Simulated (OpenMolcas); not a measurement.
# Tc⁵⁺ among point charges: CASSCF and CASPT2 levels and susceptibility

How does a field of 6 point charges split the states of Tc⁵⁺, and what χT follows?

Method: state-averaged CASSCF and CASPT2, spin-orbit coupling by RASSI with atomic mean-field integrals. Code: OpenMolcas 26.06.

## (1) The system

```
Species                           : Tc⁵⁺ (technetium, Z = 43, 38 electrons)
Basis                             : ANO-RCC-VDZP [6s5p3d1f], 43 functions
Scalar Hamiltonian                : DKH2, point nucleus
Inactive shells                   : 1s 2s 2p 3s 3p 3d 4s 4p
Active space                      : 2 electrons in 5 orbitals (4d)
Some configurations of this space : 4d²
Orbitals                          : optimised for each spin and parity, averaged over all roots
```

The outer shells:

4d2
```
4d [↑ ][↑ ][  ][  ][  ]
```

The ion sits among 6 point charges of -1.7 e arranged as a trigonal antiprism (D3d), 2 Å from the ion, with a polar angle of 57.5° against the regular 54.74°.

The work runs as a chain of OpenMolcas steps in one folder; each step below is one input file. Labels, J, g values, rates, χT and fits are worked out afterwards by a script from the matrices that RASSI stores. The input lists half of the charges; inversion (Group=XYZ) makes the rest.

## (2) One- and two-electron integrals

a.inp reads:

```
&GATEWAY
Coord
1

Tc 0.0 0.0 0.0
Basis=ANO-RCC-VDZP
Group=XYZ
NoMove
AngMom=0.0 0.0 0.0
AMFI
XField
3 Angstrom 0
0.000000 1.686265 1.075412 -1.700000
1.460348 -0.843132 1.075412 -1.700000
1.460348 0.843132 -1.075412 -1.700000
&SEWARD
```

Command:

```sh
OMP_NUM_THREADS=1 MOLCAS_MEM=1689 MOLCAS_PROJECT=a pymolcas a.inp > a.log
```

The log of the run:

```text
Basis set label: TC.ANO-RCC...6S5P3D1F.

      Electronic valence basis set:
      ------------------
      Associated Effective Charge  43.000000 au
      Associated Actual Charge     43.000000 au
      Nuclear Model: Point charge

      Shell  nPrim  nBasis  Cartesian Spherical Contaminant
         s      21       6        X
         p      18       5        X
         d      13       3                 X
         f       6       1                 X
                  Relativistic Douglas-Kroll-Hess integrals:
                    - DKH order of Hamiltonian: 2
                    - DKH order of Properties : 0
                  Atomic mean-field integrals
```

## (3) CASSCF: triplets of even parity, 10 roots

a.inp reads:

```
&RASSCF
FileOrb=start.orb
Symmetry=1
Spin=3
nActEl=2 0 0
Inactive=9 9
Ras2=5 0
CIRoot=10 10 1
SDav=10
CIMx=300
Iter=120 100
PrWF=0.3
OrbListing=Nothing
MaxOrb=0
>>> COPY $Project.JobIph JOB001
```

start.orb holds the contracted functions of the basis, ordered by shell, or the orbitals of the step before.

The log of the run:

```text
Wave function specifications:
      -----------------------------

      Number of closed shell electrons          36
      Number of electrons in active shells       2
      Max number of holes in RAS1 space          0
      Max nr of electrons in RAS3 space          0
      Number of inactive orbitals               18
      Number of active orbitals                  5
      Number of secondary orbitals              20
      Spin quantum number                      1.0
      State symmetry                             1
Orbital specifications:
      -----------------------

      Symmetry species                           1   2
                                                ag  au
      Frozen orbitals                            0   0
      Inactive orbitals                          9   9
      Active orbitals                            5   0
      RAS1 orbitals                              0   0
      RAS2 orbitals                              5   0
      RAS3 orbitals                              0   0
      Secondary orbitals                         7  13
      Deleted orbitals                           0   0
      Number of basis functions                 21  22
      Number of CSFs                            10
      Number of root(s) required                10
      Iter CI   SX   CI       RASSCF       Energy    max ROT     max BLB   max BLB  Level Ln srch  Step   QN
          iter iter root      energy       change     param      element    value   shift minimum  type update
 Nr of preliminary CI iterations:   1
      Total energies have been shifted. Add                -4000.00 au
        1   1    7    0  -290.22171583    0.00E+00   2.76E-01*   7  13 2 -4.39E-01*  0.00   0.00    SX    NO
        2   1    6    0  -290.55302186   -3.31E-01*  1.06E-02    9  15 2  6.09E-02*  0.06   0.00    SX    NO
        3   1    6    0  -290.55592651   -2.90E-03*  5.38E-03    6  15 2  7.03E-03*  0.05   0.00    SX    NO
        4   1    5    0  -290.55598718   -6.07E-05*  1.40E-03    9  15 2  1.58E-03*  0.05   0.00    SX    NO
        5   1    5    0  -290.55599028   -3.10E-06*  2.79E-04    7  13 2 -3.06E-04*  0.05   0.81    QN   YES
        6   1    3    0  -290.55599046   -1.88E-07* -4.61E-05    7  10 2  9.78E-06   0.05   1.00    QN   YES
        7   1    3    0  -290.55599046   -3.24E-10   1.71E-05   12  16 1  5.33E-06   0.05   0.65    QN   YES
      Convergence after  7 iterations
        8   1    3    0  -290.55599047   -1.42E-10   1.71E-05    9  15 2  4.48E-07   0.05   0.65    QN   YES
      Natural orbitals and occupation numbers for root  1
      sym 1:   0.965841  -0.000000   0.965841   0.034159   0.034159
      Natural orbitals and occupation numbers for root  2
      sym 1:   0.965842   0.000000   0.034158   0.034158   0.965842
      Natural orbitals and occupation numbers for root  3
      sym 1:   0.000567   0.999433  -0.000000   0.999433   0.000567
::    RASSCF root number  1 Total energy:  -4290.59614648
::    RASSCF root number  2 Total energy:  -4290.59614647
::    RASSCF root number  3 Total energy:  -4290.59486296
::    RASSCF root number  4 Total energy:  -4290.57112342
::    RASSCF root number  5 Total energy:  -4290.57112341
::    RASSCF root number  6 Total energy:  -4290.56607418
::    RASSCF root number  7 Total energy:  -4290.54031982
::    RASSCF root number  8 Total energy:  -4290.51277316
::    RASSCF root number  9 Total energy:  -4290.51277311
::    RASSCF root number 10 Total energy:  -4290.49856164
```

## (4) CASSCF: singlets of even parity, 15 roots

a.inp reads:

```
&RASSCF
FileOrb=start.orb
Symmetry=1
Spin=1
nActEl=2 0 0
Inactive=9 9
Ras2=5 0
CIRoot=15 15 1
SDav=15
CIMx=300
Iter=120 100
PrWF=0.3
OrbListing=Nothing
MaxOrb=0
>>> COPY $Project.JobIph JOB002
```

The log of the run:

```text
Wave function specifications:
      -----------------------------

      Number of closed shell electrons          36
      Number of electrons in active shells       2
      Max number of holes in RAS1 space          0
      Max nr of electrons in RAS3 space          0
      Number of inactive orbitals               18
      Number of active orbitals                  5
      Number of secondary orbitals              20
      Spin quantum number                      0.0
      State symmetry                             1
Orbital specifications:
      -----------------------

      Symmetry species                           1   2
                                                ag  au
      Frozen orbitals                            0   0
      Inactive orbitals                          9   9
      Active orbitals                            5   0
      RAS1 orbitals                              0   0
      RAS2 orbitals                              5   0
      RAS3 orbitals                              0   0
      Secondary orbitals                         7  13
      Deleted orbitals                           0   0
      Number of basis functions                 21  22
      Number of CSFs                            15
      Number of root(s) required                15
      Iter CI   SX   CI       RASSCF       Energy    max ROT     max BLB   max BLB  Level Ln srch  Step   QN
          iter iter root      energy       change     param      element    value   shift minimum  type update
 Nr of preliminary CI iterations:   1
      Total energies have been shifted. Add                -4000.00 au
        1   1    6    0  -290.49008889    0.00E+00  -9.43E-03   14  21 1 -4.06E-03*  0.05   0.00    SX    NO
        2   1    5    0  -290.49026178   -1.73E-04*  1.28E-03    9  13 2 -2.28E-03*  0.05   0.00    SX    NO
        3   1    5    0  -290.49026740   -5.62E-06*  3.09E-04    7  15 2  3.67E-04*  0.05   0.00    SX    NO
        4   1    4    0  -290.49026768   -2.80E-07* -6.83E-05    7  15 2 -9.73E-05   0.05   0.00    SX    NO
        5   1    4    0  -290.49026770   -1.52E-08* -2.31E-05    7  15 2  2.15E-05   0.05   0.79    QN   YES
        6   1    3    0  -290.49026770   -1.16E-09   5.17E-06   10  16 1 -1.12E-06   0.05   0.96    QN   YES
      Convergence after  6 iterations
        7   1    3    0  -290.49026770   -3.64E-12   5.17E-06    9  13 2 -8.13E-07   0.05   0.96    QN   YES
      Natural orbitals and occupation numbers for root  1
      sym 1:   1.479059   0.000390   0.260081   0.000390   0.260079
      Natural orbitals and occupation numbers for root  2
      sym 1:   0.000232   1.124173   0.559589   0.267508   0.048498
      Natural orbitals and occupation numbers for root  3
      sym 1:   0.903368   0.096633   0.903366   0.096633   0.000000
::    RASSCF root number  1 Total energy:  -4290.53647619
::    RASSCF root number  2 Total energy:  -4290.53425410
::    RASSCF root number  3 Total energy:  -4290.53425409
::    RASSCF root number  4 Total energy:  -4290.53042474
::    RASSCF root number  5 Total energy:  -4290.53042472
::    RASSCF root number  6 Total energy:  -4290.49594959
::    RASSCF root number  7 Total energy:  -4290.49594954
::    RASSCF root number  8 Total energy:  -4290.49500074
::    RASSCF root number  9 Total energy:  -4290.48309951
::    RASSCF root number 10 Total energy:  -4290.48307115
::    RASSCF root number 11 Total energy:  -4290.48307113
::    RASSCF root number 12 Total energy:  -4290.47956114
::    RASSCF root number 13 Total energy:  -4290.46101101
::    RASSCF root number 14 Total energy:  -4290.46101101
::    RASSCF root number 15 Total energy:  -4290.35045680
```

## (5) State interaction with spin-orbit coupling

a.inp reads:

```
&RASSI
NrOfJobIphs=2 10 15
1 2 3 4 5 6 7 8 9 10
1 2 3 4 5 6 7 8 9 10 11 12 13 14 15
IphNames
JOB001
JOB002
EJob
SpinOrbit
DIPRint=1.0
SOCoupling=1000.0
Subsets=2
Property=9
'ANGMOM' 1 'ANGMOM' 2 'ANGMOM' 3 'MLTPL  1' 1 'MLTPL  1' 2 'MLTPL  1' 3
'AMFI' 1 'AMFI' 2 'AMFI' 3
SOProperty=3
'ANGMOM' 1 'ANGMOM' 2 'ANGMOM' 3
```

Command:

```sh
OMP_NUM_THREADS=1 MOLCAS_MEM=1689 MOLCAS_PROJECT=a pymolcas a.inp > a.log
```

The log of the run:

```text
SPIN-FREE ENERGIES:
  (Shifted by EMIN (a.u.) =      -4290.5961464775)

 SF State       Relative EMIN(au)   Rel lowest level(eV)    D:o, cm**(-1)      L_eff

     1             0.0000000000        0.0000000000              0.0000         2.9
     2             0.0000000115        0.0000003128              0.0025         2.9
     3             0.0012835175        0.0349262896            281.6995         3.0
     4             0.0250230565        0.6809120567           5491.9261         3.0
     5             0.0250230667        0.6809123330           5491.9283         3.0
     6             0.0300722935        0.8183087939           6600.1055         3.0
     7             0.0558266624        1.5191208724          12252.5361         2.9
    11             0.0596702922        1.6237113690          13096.1154         2.8
    12             0.0618923731        1.6841772711          13583.8058         2.6
    13             0.0618923832        1.6841775452          13583.8080         2.6
    14             0.0657217381        1.7883795999          14424.2542         2.7
    15             0.0657217622        1.7883802564          14424.2595         2.7
     8             0.0833733144        2.2687034615          18298.3274         1.1
     9             0.0833733681        2.2687049213          18298.3392         1.1
    10             0.0975848342        2.6554186151          21417.3955         1.1
    16             0.1001968894        2.7264962591          21990.6754         3.8
    17             0.1001969352        2.7264975049          21990.6854         3.8
    18             0.1011457400        2.7523157985          22198.9240         3.4
    19             0.1130469652        3.0761646337          24810.9410         3.9
    20             0.1130753300        3.0769364797          24817.1664         3.9
    21             0.1130753517        3.0769370694          24817.1711         3.9
    22             0.1165853381        3.1724486661          25587.5241         4.0
    23             0.1351354634        3.6772232904          29658.8060         3.6
    24             0.1351354651        3.6772233358          29658.8064         3.6
    25             0.2456896790        6.6855567529          53922.6517         0.7
     Dipole printing threshold changed to   1.00000000E+00
Eigenvalues of complex Hamiltonian:
   -----------------------------------
  (Shifted by EMIN (a.u.) =      -4290.5961464775)

 SO State       Relative EMIN(au)   Rel lowest level(eV)    D:o, cm**(-1)     J-value

     1            -0.0062771605        0.0000000000              0.0000         1.9
     2            -0.0062771470        0.0000003664              0.0030         1.9
     3            -0.0053363408        0.0256010074            206.4860         1.8
     4            -0.0045971200        0.0457162307            368.7263         2.2
     5            -0.0045971139        0.0457163960            368.7276         2.2
     6             0.0019350845        0.2234665697           1802.3794         2.6
     7             0.0036417606        0.2699075929           2176.9515         2.9
     8             0.0036417616        0.2699076198           2176.9518         2.9
     9             0.0076946883        0.3801933738           3066.4664         3.2
    10             0.0230098465        0.7969400607           6427.7551         2.5
    11             0.0232762136        0.8041882769           6486.2159         2.6
    12             0.0232762198        0.8041884458           6486.2172         2.6
    13             0.0238066058        0.8186209843           6602.6235         2.5
    14             0.0268462682        0.9013344115           7269.7523         3.1
    15             0.0268462721        0.9013345176           7269.7532         3.1
    16             0.0312604070        1.0214492483           8238.5438         2.5
    17             0.0312604099        1.0214493277           8238.5444         2.5
    18             0.0315547088        1.0294576078           8303.1356         2.4
    19             0.0565739907        1.7102669510          13794.2332         2.5
    20             0.0565739928        1.7102670082          13794.2337         2.5
    21             0.0566848741        1.7132842413          13818.5693         2.9
    22             0.0603581005        1.8132378248          14624.7493         2.8
    23             0.0614794777        1.8437520524          14870.8632         2.0
    24             0.0614794803        1.8437521242          14870.8638         2.0
    25             0.0651610198        1.9439319158          15678.8683         2.1
    26             0.0651610398        1.9439324600          15678.8727         2.1
    27             0.0794684055        2.3332557153          18818.9765         0.8
    28             0.0808751301        2.3715346408          19127.7168         1.1
    29             0.0838294547        2.4519259101          19776.1162         1.3
    30             0.0838295024        2.4519272081          19776.1266         1.3
    31             0.0870185260        2.5387049596          20476.0364         1.5
    32             0.0870185292        2.5387050466          20476.0371         1.5
    33             0.0955845751        2.7717990311          22356.0669         2.6
    34             0.0983566996        2.8472323830          22964.4779         1.7
    35             0.0983567044        2.8472325123          22964.4789         1.7
    36             0.1014823965        2.9322869269          23650.4890         3.2
    37             0.1014824333        2.9322879286          23650.4971         3.2
    38             0.1049755243        3.0273397769          24417.1420         2.8
    39             0.1135442996        3.2605080310          26297.7708         2.9
    40             0.1136598299        3.2636517702          26323.1267         2.9
    41             0.1136598502        3.2636523247          26323.1312         2.9
Weights of the five most important spin-orbit-free states for each spin-orbit state.

 SO State  Total energy (au)           Spin-free states, spin, and weights
 -------------------------------------------------------------------------------------------------------
    1        -0.006277       1 1.0  0.5108    3 1.0  0.2680    2 1.0  0.1467    5 1.0  0.0358    4 1.0  0.0155
    2        -0.006277       2 1.0  0.5108    3 1.0  0.2680    1 1.0  0.1467    4 1.0  0.0358    5 1.0  0.0155
    3        -0.005336       3 1.0  0.5375    1 1.0  0.2076    2 1.0  0.2076    5 1.0  0.0191    4 1.0  0.0191
    4        -0.004597       2 1.0  0.5003    1 1.0  0.3226    3 1.0  0.1346    4 1.0  0.0211    6 1.0  0.0130
    5        -0.004597       1 1.0  0.5003    2 1.0  0.3226    3 1.0  0.1346    5 1.0  0.0211    6 1.0  0.0130
    6         0.001935       2 1.0  0.4830    1 1.0  0.4830    6 1.0  0.0146    4 1.0  0.0093    5 1.0  0.0093
    7         0.003642       3 1.0  0.5533    1 1.0  0.4042    5 1.0  0.0203    4 1.0  0.0130    6 1.0  0.0077
    8         0.003642       3 1.0  0.5533    2 1.0  0.4042    4 1.0  0.0203    5 1.0  0.0130    6 1.0  0.0077
    9         0.007695       3 1.0  0.4389    2 1.0  0.2783    1 1.0  0.2783   19 0.0  0.0024   11 0.0  0.0007
   10         0.023010       4 1.0  0.4453    5 1.0  0.4453    7 1.0  0.0416   11 0.0  0.0233    3 1.0  0.0204
   11         0.023276       4 1.0  0.6965    6 1.0  0.1892    7 1.0  0.0461    2 1.0  0.0238   13 0.0  0.0189
   12         0.023276       5 1.0  0.6965    6 1.0  0.1892    7 1.0  0.0461    1 1.0  0.0238   12 0.0  0.0189
```

These steps: 5 s of run time, 1 thread of Intel Xeon Platinum 8488C (Sapphire Rapids), shared host.

Spin-free states, with their symmetry labels:

| state | degeneracy | E (cm-1) | free-ion L (%) |
| --- | --- | --- | --- |
| 3E | 2 | 0 | F (96) |
| 3A2 | 1 | 282 | F (100) |
| 3E | 2 | 5492 | F (99) |
| 3A1 | 1 | 6600 | F (100) |
| 3A2 | 1 | 12253 | F (96) |
| 1A1 | 1 | 13096 | D (66) |
| 1E | 2 | 13584 | D (78) |
| 1E | 2 | 14424 | D (72) |
| 3E | 2 | 18298 | P (96) |
| 3A2 | 1 | 21417 | P (96) |
| 1E | 2 | 21991 | G (85) |
| 1A1 | 1 | 22199 | G (67) |
| 1A1 | 1 | 24811 | G (94) |
| 1E | 2 | 24817 | G (92) |
| 1A2 | 1 | 25588 | G (100) |
| 1E | 2 | 29659 | G (73) |
| 1A1 | 1 | 53923 | S (94) |

With spin-orbit coupling:

```
E (cm-1)  Degeneracy  Label  2S+1               g
     0.0           2      E     3  0.00 0.00 0.10
   206.5           1     A1     3                
   368.7           2      E     3  0.00 0.00 1.58
    1802           1     A2     3                
    2177           2      E     3  0.00 0.00 0.38
    3066           1     A1     3                
    6428           1     A1     3                
    6486           2      E     3  0.00 0.00 0.76
    6603           1     A2     3                
    7270           2      E     3  0.00 0.00 4.69
    8239           2      E     3  0.00 0.00 3.46
    8303           1     A2     3                
   13794           2      E     3  0.00 0.00 5.25
   13819           1     A1     3                
   14625           1     A1     1                
   14871           2      E     1  0.00 0.00 2.96
   15679           2      E     1  0.00 0.00 1.85
   18819           1     A1     3                
   19128           1     A2     3                
   19776           2      E     3  0.00 0.00 1.95
   20476           2      E     3  0.00 0.00 5.16
   22356           1     A1     3                
   22964           2      E     3  0.00 0.00 3.55
   23650           2      E     1  0.00 0.00 1.17
```

Principal g values are given for doublets only; a zero marks a field direction without first-order Zeeman splitting.

Powder χT (cm³ K/mol): 0.00 at 2 K, 0.00 at 5 K, 0.00 at 10 K, 0.01 at 20 K, 0.02 at 50 K, 0.04 at 100 K, 0.07 at 150 K, 0.10 at 200 K, 0.13 at 250 K, 0.16 at 300 K.

[end of part 1 of 2]
